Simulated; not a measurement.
# C₁₀H₁₈O₂: single points with varied inputs, part 2 of 2

Gaussian basis; the settings change from run to run. Earlier steps stand in the parts before.

## (7) wB97/cc-pVTZ

This run has density fitting with def2-universal-jkfit, high accuracy.

in.yaml reads:

```yaml
crystal:
  periodic: [false, false, false]
  atoms:
    - {symbol: C, position_ang: [1.041532, 3.158862, 1.337582]}
    - {symbol: C, position_ang: [-0.054729, 2.091129, 1.289936]}
    - {symbol: C, position_ang: [-1.401793, 2.658933, 1.695990]}
    - {symbol: C, position_ang: [-0.095554, 1.514273, -0.106823]}
    - {symbol: O, position_ang: [-0.882385, 1.877679, -0.944310]}
    - {symbol: C, position_ang: [0.931161, 0.436367, -0.430658]}
    - {symbol: C, position_ang: [0.502635, -0.894624, 0.178163]}
    - {symbol: O, position_ang: [0.574492, -1.053945, 1.371558]}
    - {symbol: C, position_ang: [-0.015285, -1.979321, -0.759025]}
    - {symbol: C, position_ang: [-0.442741, -3.190033, 0.057490]}
    - {symbol: C, position_ang: [1.111335, -2.377222, -1.718317]}
    - {symbol: C, position_ang: [-1.204799, -1.431963, -1.551742]}
    - {symbol: H, position_ang: [2.020344, 2.761883, 1.058858]}
    - {symbol: H, position_ang: [0.802663, 3.984462, 0.662462]}
    - {symbol: H, position_ang: [1.123266, 3.560482, 2.349566]}
    - {symbol: H, position_ang: [0.233009, 1.275801, 1.962302]}
    - {symbol: H, position_ang: [-1.347669, 3.075645, 2.704089]}
    - {symbol: H, position_ang: [-1.711559, 3.448703, 1.009465]}
    - {symbol: H, position_ang: [-2.175762, 1.889064, 1.685942]}
    - {symbol: H, position_ang: [1.887931, 0.691907, 0.029478]}
    - {symbol: H, position_ang: [1.037831, 0.384952, -1.511413]}
    - {symbol: H, position_ang: [-1.230702, -2.929125, 0.765537]}
    - {symbol: H, position_ang: [-0.819805, -3.969084, -0.609433]}
    - {symbol: H, position_ang: [0.391734, -3.596985, 0.630553]}
    - {symbol: H, position_ang: [0.763193, -3.187642, -2.363384]}
    - {symbol: H, position_ang: [1.419239, -1.552608, -2.363833]}
    - {symbol: H, position_ang: [1.988606, -2.735518, -1.173827]}
    - {symbol: H, position_ang: [-2.033957, -1.172481, -0.889461]}
    - {symbol: H, position_ang: [-1.556288, -2.198990, -2.246490]}
    - {symbol: H, position_ang: [-0.951844, -0.541305, -2.128958]}
basis:
  gaussian: {orbitals: cc-pVTZ, fitting: {mean_field: def2-universal-jkfit}}
hamiltonian: {xc: {name: wB97}}
accuracy: high
```

Started as:

```
$ dft run in.yaml --threads 11 --pin off --events-out ev --progress --plain --max-ram 120832MiB --backend cuda --devices 0, --max-vram 75GiB
```

The log of the run, shortened:

```text
Functional definition: wB97
  name "wB97"
  cite "Chai & Head-Gordon, J. Chem. Phys. 128, 084106 (2008) doi:10.1063/1.2834918"
  cite "Becke, J. Chem. Phys. 107, 8554 (1997) doi:10.1063/1.475007"
[...]
  # The coefficients of nought are those of the uniform gas.
[...]
      + integral(e_c_pw_opposite_spin*poly(b97_u_opposite, 1, cos1, cos2, cos3, cos4))
1228 factors; integrals over basis functions are off by at most 9.3e-1 eV
1228 factors; integrals over basis functions are off by at most 9.2e-6 eV
[...]
mean field -14761.21011760 eV, -542.4644663143 hartree, gradient 3.8e-8 eV, S^2 0.000000; 0 other end points of the search recorded, 0 dependent functions left out
reference -14761.21011597 eV, -542.4644662545 hartree; 47, 47 occupied and 565, 565 virtual orbitals, 1228 factors
Total energy: -14761.21011597 eV, -542.4644662545 hartree
```

Wall time 4.7 s (1 × H100 with 11 threads of AMD EPYC 7R13, shared host); peak host memory 1.6 GiB.

## (8) revPBE0/cc-pVTZ

This run has charge +1, multiplicity 2, atoms shaken by 0.15 Å, the search for lower states set to full.

in.yaml reads:

```yaml
crystal:
  periodic: [false, false, false]
  atoms:
    - {symbol: C, position_ang: [1.168299, 3.032342, 1.294635]}
    - {symbol: C, position_ang: [0.029759, 2.186360, 1.361877]}
    - {symbol: C, position_ang: [-1.611248, 2.388884, 1.592112]}
    - {symbol: C, position_ang: [-0.228910, 1.721381, -0.292900]}
    - {symbol: O, position_ang: [-0.800985, 2.023401, -0.738107]}
    - {symbol: C, position_ang: [0.927865, 0.510988, -0.320400]}
    - {symbol: C, position_ang: [0.697361, -0.742360, 0.042725]}
    - {symbol: O, position_ang: [0.407389, -1.225889, 1.225668]}
    - {symbol: C, position_ang: [0.147062, -1.819599, -0.935869]}
    - {symbol: C, position_ang: [-0.661167, -3.208442, 0.045173]}
    - {symbol: C, position_ang: [1.002941, -2.489397, -1.655489]}
    - {symbol: C, position_ang: [-1.247775, -1.407911, -1.571822]}
    - {symbol: H, position_ang: [2.319212, 2.840432, 1.353916]}
    - {symbol: H, position_ang: [0.914062, 4.191936, 0.584451]}
    - {symbol: H, position_ang: [1.000411, 3.499298, 2.254889]}
    - {symbol: H, position_ang: [0.314210, 1.246922, 2.004375]}
    - {symbol: H, position_ang: [-1.255910, 2.876653, 2.696033]}
    - {symbol: H, position_ang: [-1.632977, 3.223855, 1.092218]}
    - {symbol: H, position_ang: [-2.219489, 2.067182, 1.587897]}
    - {symbol: H, position_ang: [1.760153, 0.911411, 0.111355]}
    - {symbol: H, position_ang: [0.920622, 0.463200, -1.502967]}
    - {symbol: H, position_ang: [-1.174165, -2.761273, 0.710738]}
    - {symbol: H, position_ang: [-0.809219, -4.122986, -0.270754]}
    - {symbol: H, position_ang: [0.376829, -3.589322, 0.730571]}
    - {symbol: H, position_ang: [0.448796, -3.069452, -2.379461]}
    - {symbol: H, position_ang: [1.162021, -1.589563, -2.791522]}
    - {symbol: H, position_ang: [1.966472, -2.781969, -1.224830]}
    - {symbol: H, position_ang: [-2.236844, -1.098184, -1.017215]}
    - {symbol: H, position_ang: [-1.733201, -2.162449, -2.014201]}
    - {symbol: H, position_ang: [-0.897460, -0.411322, -2.054703]}
basis:
  gaussian: {orbitals: cc-pVTZ}
total_charge: 1
magnetization: {spin_polarized: true, initial_magnetization: 1}
hamiltonian: {xc: {name: revPBE0}}
scf: {lower_state_search: full}
output: {forces: true}
```

Same command.

The log of the run, shortened:

```text
Functional definition: revPBE0
  name "revPBE0"
  cite "Zhang & Yang, Phys. Rev. Lett. 80, 890 (1998) doi:10.1103/PhysRevLett.80.890"
  cite "Adamo & Barone, J. Chem. Phys. 110, 6158 (1999) doi:10.1063/1.478522"
  cite "Perdew, Burke & Ernzerhof, Phys. Rev. Lett. 77, 3865 (1996) doi:10.1103/PhysRevLett.77.3865"
[...]
3144 factors; their error is unknown
[...]
mean field -14709.26434665 eV, -540.5554944421 hartree, gradient 2.4e-5 eV, S^2 0.793207; 6 other end points of the search recorded, 0 dependent functions left out
[...]
reference -14709.26440275 eV, -540.5554965035 hartree; 47, 46 occupied and 565, 566 virtual orbitals, 3144 factors
Total energy: -14709.26440275 eV, -540.5554965035 hartree
Atom 0 at     1.168299     3.032342     1.294635 Å, force     0.763403     7.199231    -0.672707 eV/Å
[...]
Atom 20 at     0.920622     0.463200    -1.502967 Å, force     0.974046     0.435808     1.854221 eV/Å
Atom 21 at    -1.174165    -2.761273     0.710738 Å, force    -4.298636     2.667852     4.428724 eV/Å
Atom 22 at    -0.809219    -4.122986    -0.270754 Å, force    -1.825142    -4.071706    -3.091986 eV/Å
Atom 23 at     0.376829    -3.589322     0.730571 Å, force    -2.764638     1.288087    -1.557718 eV/Å
Atom 24 at     0.448796    -3.069452    -2.379461 Å, force     0.590452    -1.566667     0.329060 eV/Å
Atom 25 at     1.162021    -1.589563    -2.791522 Å, force     0.755370    -1.619651     2.674976 eV/Å
Atom 26 at     1.966472    -2.781969    -1.224830 Å, force    -0.349538    -0.181837    -0.581566 eV/Å
Atom 27 at    -2.236844    -1.098184    -1.017215 Å, force     2.455509    -0.118726     0.598822 eV/Å
Atom 28 at    -1.733201    -2.162449    -2.014201 Å, force    -0.660811    -2.865791    -3.267872 eV/Å
Atom 29 at    -0.897460    -0.411322    -2.054703 Å, force    -1.469291    -1.780441    -0.904563 eV/Å
Dipole moment:     0.079817     1.327730     0.093821 e Å
```

Run time: 7 s. Hardware: 1 × H100 with 11 threads of AMD EPYC 7R13, shared host; peak host memory 1.4 GiB.

Largest force 157.832 eV/Å, ⟨S²⟩ 0.793.

## (9) BHLYP/pcseg-2

Options: charge -1, multiplicity 2, atoms shaken by 0.15 Å, relativity set to scalar.

in.yaml reads:

```yaml
crystal:
  periodic: [false, false, false]
  atoms:
    - {symbol: C, position_ang: [1.250184, 2.997287, 1.500996]}
    - {symbol: C, position_ang: [-0.081066, 2.367444, 1.475474]}
    - {symbol: C, position_ang: [-1.542495, 2.509807, 1.761600]}
    - {symbol: C, position_ang: [-0.015734, 1.403787, -0.119358]}
    - {symbol: O, position_ang: [-0.771909, 1.842022, -1.021091]}
    - {symbol: C, position_ang: [0.734122, 0.419302, -0.594993]}
    - {symbol: C, position_ang: [0.596020, -1.031636, 0.181426]}
    - {symbol: O, position_ang: [0.359723, -1.290175, 1.296096]}
    - {symbol: C, position_ang: [0.213947, -1.837381, -0.734942]}
    - {symbol: C, position_ang: [-0.507017, -3.041947, 0.398143]}
    - {symbol: C, position_ang: [1.370399, -2.465411, -1.790866]}
    - {symbol: C, position_ang: [-1.248805, -1.176442, -1.401533]}
    - {symbol: H, position_ang: [2.118858, 2.962853, 0.949043]}
    - {symbol: H, position_ang: [0.788226, 3.879925, 0.639830]}
    - {symbol: H, position_ang: [1.409113, 3.291474, 2.348103]}
    - {symbol: H, position_ang: [0.133345, 1.117483, 1.775528]}
    - {symbol: H, position_ang: [-1.264655, 2.875256, 2.673387]}
    - {symbol: H, position_ang: [-1.617453, 3.474347, 0.886237]}
    - {symbol: H, position_ang: [-2.281822, 2.072032, 1.548156]}
    - {symbol: H, position_ang: [1.883131, 0.359546, 0.103302]}
    - {symbol: H, position_ang: [0.757252, 0.599766, -1.418640]}
    - {symbol: H, position_ang: [-1.359310, -2.884421, 0.759635]}
    - {symbol: H, position_ang: [-0.689657, -3.912449, -0.630625]}
    - {symbol: H, position_ang: [0.326097, -3.663018, 0.513659]}
    - {symbol: H, position_ang: [0.668645, -3.334258, -2.628208]}
    - {symbol: H, position_ang: [1.664226, -1.368930, -2.393182]}
    - {symbol: H, position_ang: [1.995581, -2.757130, -1.282483]}
    - {symbol: H, position_ang: [-2.163824, -1.460152, -0.798060]}
    - {symbol: H, position_ang: [-1.270915, -2.300976, -2.233498]}
    - {symbol: H, position_ang: [-0.803618, -0.682988, -1.915168]}
basis:
  gaussian: {orbitals: pcseg-2}
total_charge: -1
magnetization: {spin_polarized: true, initial_magnetization: 1}
hamiltonian: {xc: {name: BHLYP}, pseudopotentials: {relativity: scalar}}
output: {forces: true}
```

The command is unchanged.

The log of the run, shortened:

```text
Functional definition: BHLYP
  name "BHLYP"
  cite "Becke, J. Chem. Phys. 98, 1372 (1993) doi:10.1063/1.464304"
  cite "Becke, Phys. Rev. A 38, 3098 (1988) doi:10.1103/PhysRevA.38.3098"
  cite "Lee, Yang & Parr, Phys. Rev. B 37, 785 (1988) doi:10.1103/PhysRevB.37.785"
[...]
3136 factors; their error is unknown
[...]
mean field -14734.68283601 eV, -541.4896066966 hartree, gradient 1.0e-5 eV, S^2 0.759380; 2 other end points of the search recorded, 0 dependent functions left out
[...]
reference -14734.68313752 eV, -541.4896177769 hartree; 48, 47 occupied and 564, 565 virtual orbitals, 3136 factors
Total energy: -14734.68313752 eV, -541.4896177769 hartree
Relativity: scalar
Atom 0 at     1.250184     2.997287     1.500996 Å, force    -6.716880     3.068369    -9.603735 eV/Å
Atom 1 at    -0.081066     2.367444     1.475474 Å, force     2.229473   -15.567779    -4.979120 eV/Å
[...]
Atom 20 at     0.757252     0.599766    -1.418640 Å, force     1.506154     1.613972   -17.020453 eV/Å
Atom 21 at    -1.359310    -2.884421     0.759635 Å, force    -5.923269     1.260674     3.659727 eV/Å
Atom 22 at    -0.689657    -3.912449    -0.630625 Å, force    -0.947085     1.786458     2.173901 eV/Å
Atom 23 at     0.326097    -3.663018     0.513659 Å, force     0.658589    -0.268451     2.790498 eV/Å
Atom 24 at     0.668645    -3.334258    -2.628208 Å, force     2.943028     2.717282     2.639577 eV/Å
Atom 25 at     1.664226    -1.368930    -2.393182 Å, force    -0.464172    -3.900380     1.392309 eV/Å
Atom 26 at     1.995581    -2.757130    -1.282483 Å, force    11.611550    -5.831482     8.654260 eV/Å
Atom 27 at    -2.163824    -1.460152    -0.798060 Å, force     1.724022     2.060948    -0.919511 eV/Å
Atom 28 at    -1.270915    -2.300976    -2.233498 Å, force    -0.707362     3.409317     1.907559 eV/Å
Atom 29 at    -0.803618    -0.682988    -1.915168 Å, force     6.752041    12.446411   -10.618898 eV/Å
Dipole moment:     0.313455     0.743985     0.415242 e Å
```

It took 7 s on 1 × H100 with 11 threads of AMD EPYC 7R13, shared host; peak host memory 1.5 GiB.

Largest force 23.376 eV/Å, ⟨S²⟩ 0.759.

## (10) RPBE/6-31++G**

Options: the search for lower states set to off.

in.yaml reads:

```yaml
crystal:
  periodic: [false, false, false]
  atoms:
    - {symbol: C, position_ang: [1.041532, 3.158862, 1.337582]}
    - {symbol: C, position_ang: [-0.054729, 2.091129, 1.289936]}
    - {symbol: C, position_ang: [-1.401793, 2.658933, 1.695990]}
    - {symbol: C, position_ang: [-0.095554, 1.514273, -0.106823]}
    - {symbol: O, position_ang: [-0.882385, 1.877679, -0.944310]}
    - {symbol: C, position_ang: [0.931161, 0.436367, -0.430658]}
    - {symbol: C, position_ang: [0.502635, -0.894624, 0.178163]}
    - {symbol: O, position_ang: [0.574492, -1.053945, 1.371558]}
    - {symbol: C, position_ang: [-0.015285, -1.979321, -0.759025]}
    - {symbol: C, position_ang: [-0.442741, -3.190033, 0.057490]}
    - {symbol: C, position_ang: [1.111335, -2.377222, -1.718317]}
    - {symbol: C, position_ang: [-1.204799, -1.431963, -1.551742]}
    - {symbol: H, position_ang: [2.020344, 2.761883, 1.058858]}
    - {symbol: H, position_ang: [0.802663, 3.984462, 0.662462]}
    - {symbol: H, position_ang: [1.123266, 3.560482, 2.349566]}
    - {symbol: H, position_ang: [0.233009, 1.275801, 1.962302]}
    - {symbol: H, position_ang: [-1.347669, 3.075645, 2.704089]}
    - {symbol: H, position_ang: [-1.711559, 3.448703, 1.009465]}
    - {symbol: H, position_ang: [-2.175762, 1.889064, 1.685942]}
    - {symbol: H, position_ang: [1.887931, 0.691907, 0.029478]}
    - {symbol: H, position_ang: [1.037831, 0.384952, -1.511413]}
    - {symbol: H, position_ang: [-1.230702, -2.929125, 0.765537]}
    - {symbol: H, position_ang: [-0.819805, -3.969084, -0.609433]}
    - {symbol: H, position_ang: [0.391734, -3.596985, 0.630553]}
    - {symbol: H, position_ang: [0.763193, -3.187642, -2.363384]}
    - {symbol: H, position_ang: [1.419239, -1.552608, -2.363833]}
    - {symbol: H, position_ang: [1.988606, -2.735518, -1.173827]}
    - {symbol: H, position_ang: [-2.033957, -1.172481, -0.889461]}
    - {symbol: H, position_ang: [-1.556288, -2.198990, -2.246490]}
    - {symbol: H, position_ang: [-0.951844, -0.541305, -2.128958]}
basis:
  gaussian: {orbitals: "6-31++G**"}
hamiltonian: {xc: {name: RPBE}}
scf: {lower_state_search: off}
output: {forces: true}
```

Launched as before.

The log of the run, shortened:

```text
Functional definition: RPBE
  name "RPBE"
  cite "Hammer, Hansen & Nørskov, Phys. Rev. B 59, 7413 (1999) doi:10.1103/PhysRevB.59.7413"
  cite "Perdew, Burke & Ernzerhof, Phys. Rev. Lett. 77, 3865 (1996) doi:10.1103/PhysRevLett.77.3865"
[...]
3356 factors; their error is unknown
[...]
mean field -14759.70252420 eV, -542.4090632788 hartree, gradient 8.9e-6 eV, S^2 0.000000; 0 other end points of the search recorded, 0 dependent functions left out
[...]
reference -14759.70264301 eV, -542.4090676448 hartree; 47, 47 occupied and 289, 289 virtual orbitals, 3356 factors
Total energy: -14759.70264301 eV, -542.4090676448 hartree
Atom 0 at     1.041532     3.158862     1.337582 Å, force     0.231524     0.188590     0.042502 eV/Å
Atom 1 at    -0.054729     2.091129     1.289936 Å, force     0.023455    -0.120575     0.207177 eV/Å
[...]
Atom 22 at    -0.819805    -3.969084    -0.609433 Å, force    -0.133832    -0.285281    -0.187058 eV/Å
Atom 23 at     0.391734    -3.596985     0.630553 Å, force     0.252212    -0.175255     0.204543 eV/Å
Atom 24 at     0.763193    -3.187642    -2.363384 Å, force    -0.077640    -0.280513    -0.242013 eV/Å
Atom 25 at     1.419239    -1.552608    -2.363833 Å, force     0.132633     0.225098    -0.239912 eV/Å
Atom 26 at     1.988606    -2.735518    -1.173827 Å, force     0.313974    -0.131226     0.147009 eV/Å
Atom 27 at    -2.033957    -1.172481    -0.889461 Å, force    -0.301858     0.085685     0.187342 eV/Å
Atom 28 at    -1.556288    -2.198990    -2.246490 Å, force    -0.154718    -0.236279    -0.248894 eV/Å
Atom 29 at    -0.951844    -0.541305    -2.128958 Å, force     0.022163     0.245728    -0.216475 eV/Å
Dipole moment:     0.286844    -0.113748    -0.120742 e Å
Checks for a lower state left out: stability, starts, cluster_reference, orbital_swaps, neighbouring_geometries, increment
```

Run time: 1.7 s. Hardware: 1 × H100 with 11 threads of AMD EPYC 7R13, shared host; peak host memory 0.97 GiB.

Largest force 2.386 eV/Å, dipole 1.59 D.

## (11) All runs side by side

```
              level  charge  multiplicity  geometry  functions  energy (eV)   time
B97M-V/x2c-TZVPPall       0             1   relaxed        624   -14770.412  3.4 s
    B97/def2-mTZVPP       0             1    shaken        328   -14750.213    2 s
    wB97X-V/pcseg-2       0             1   relaxed        612   -14759.812  2.6 s
   PBE-QIDH/pcseg-2       0             1   relaxed        612   -14743.837   21 s
   SPW92/def2-TZVPP       0             1    shaken        624   -14634.026  2.9 s
       wB97/cc-pVTZ       0             1   relaxed        612   -14761.210  4.7 s
    revPBE0/cc-pVTZ       1             2    shaken        612   -14709.264    7 s
      BHLYP/pcseg-2      -1             2    shaken        612   -14734.683    7 s
     RPBE/6-31++G**       0             1   relaxed        336   -14759.703  1.7 s
```

## (12) Results

The summary covers parts 1 to 2.

```
                                         quantity                   value
                                             runs                       9
                                         quickest   RPBE/6-31++G**, 1.7 s
                                          slowest  PBE-QIDH/pcseg-2, 21 s
spread of total energies, same state and geometry                 26.6 eV
                  dipole, same state and geometry          1.59 to 1.68 D
```

In words: Run time spans a factor of 12, from RPBE/6-31++G** to PBE-QIDH/pcseg-2. The jobs differ in tasks and options as well as level. The totals spread over 27 eV; they can't be compared across methods or bases. At the PBE0-D4/def2-TZVP geometry and in the same state, runs without warnings or point charges leave forces up to 2.39 eV/Å (RPBE/6-31++G**), against 17.5 eV/Å where the atoms were moved. At that geometry and state the dipole changes by 5 % between the lowest and highest value.
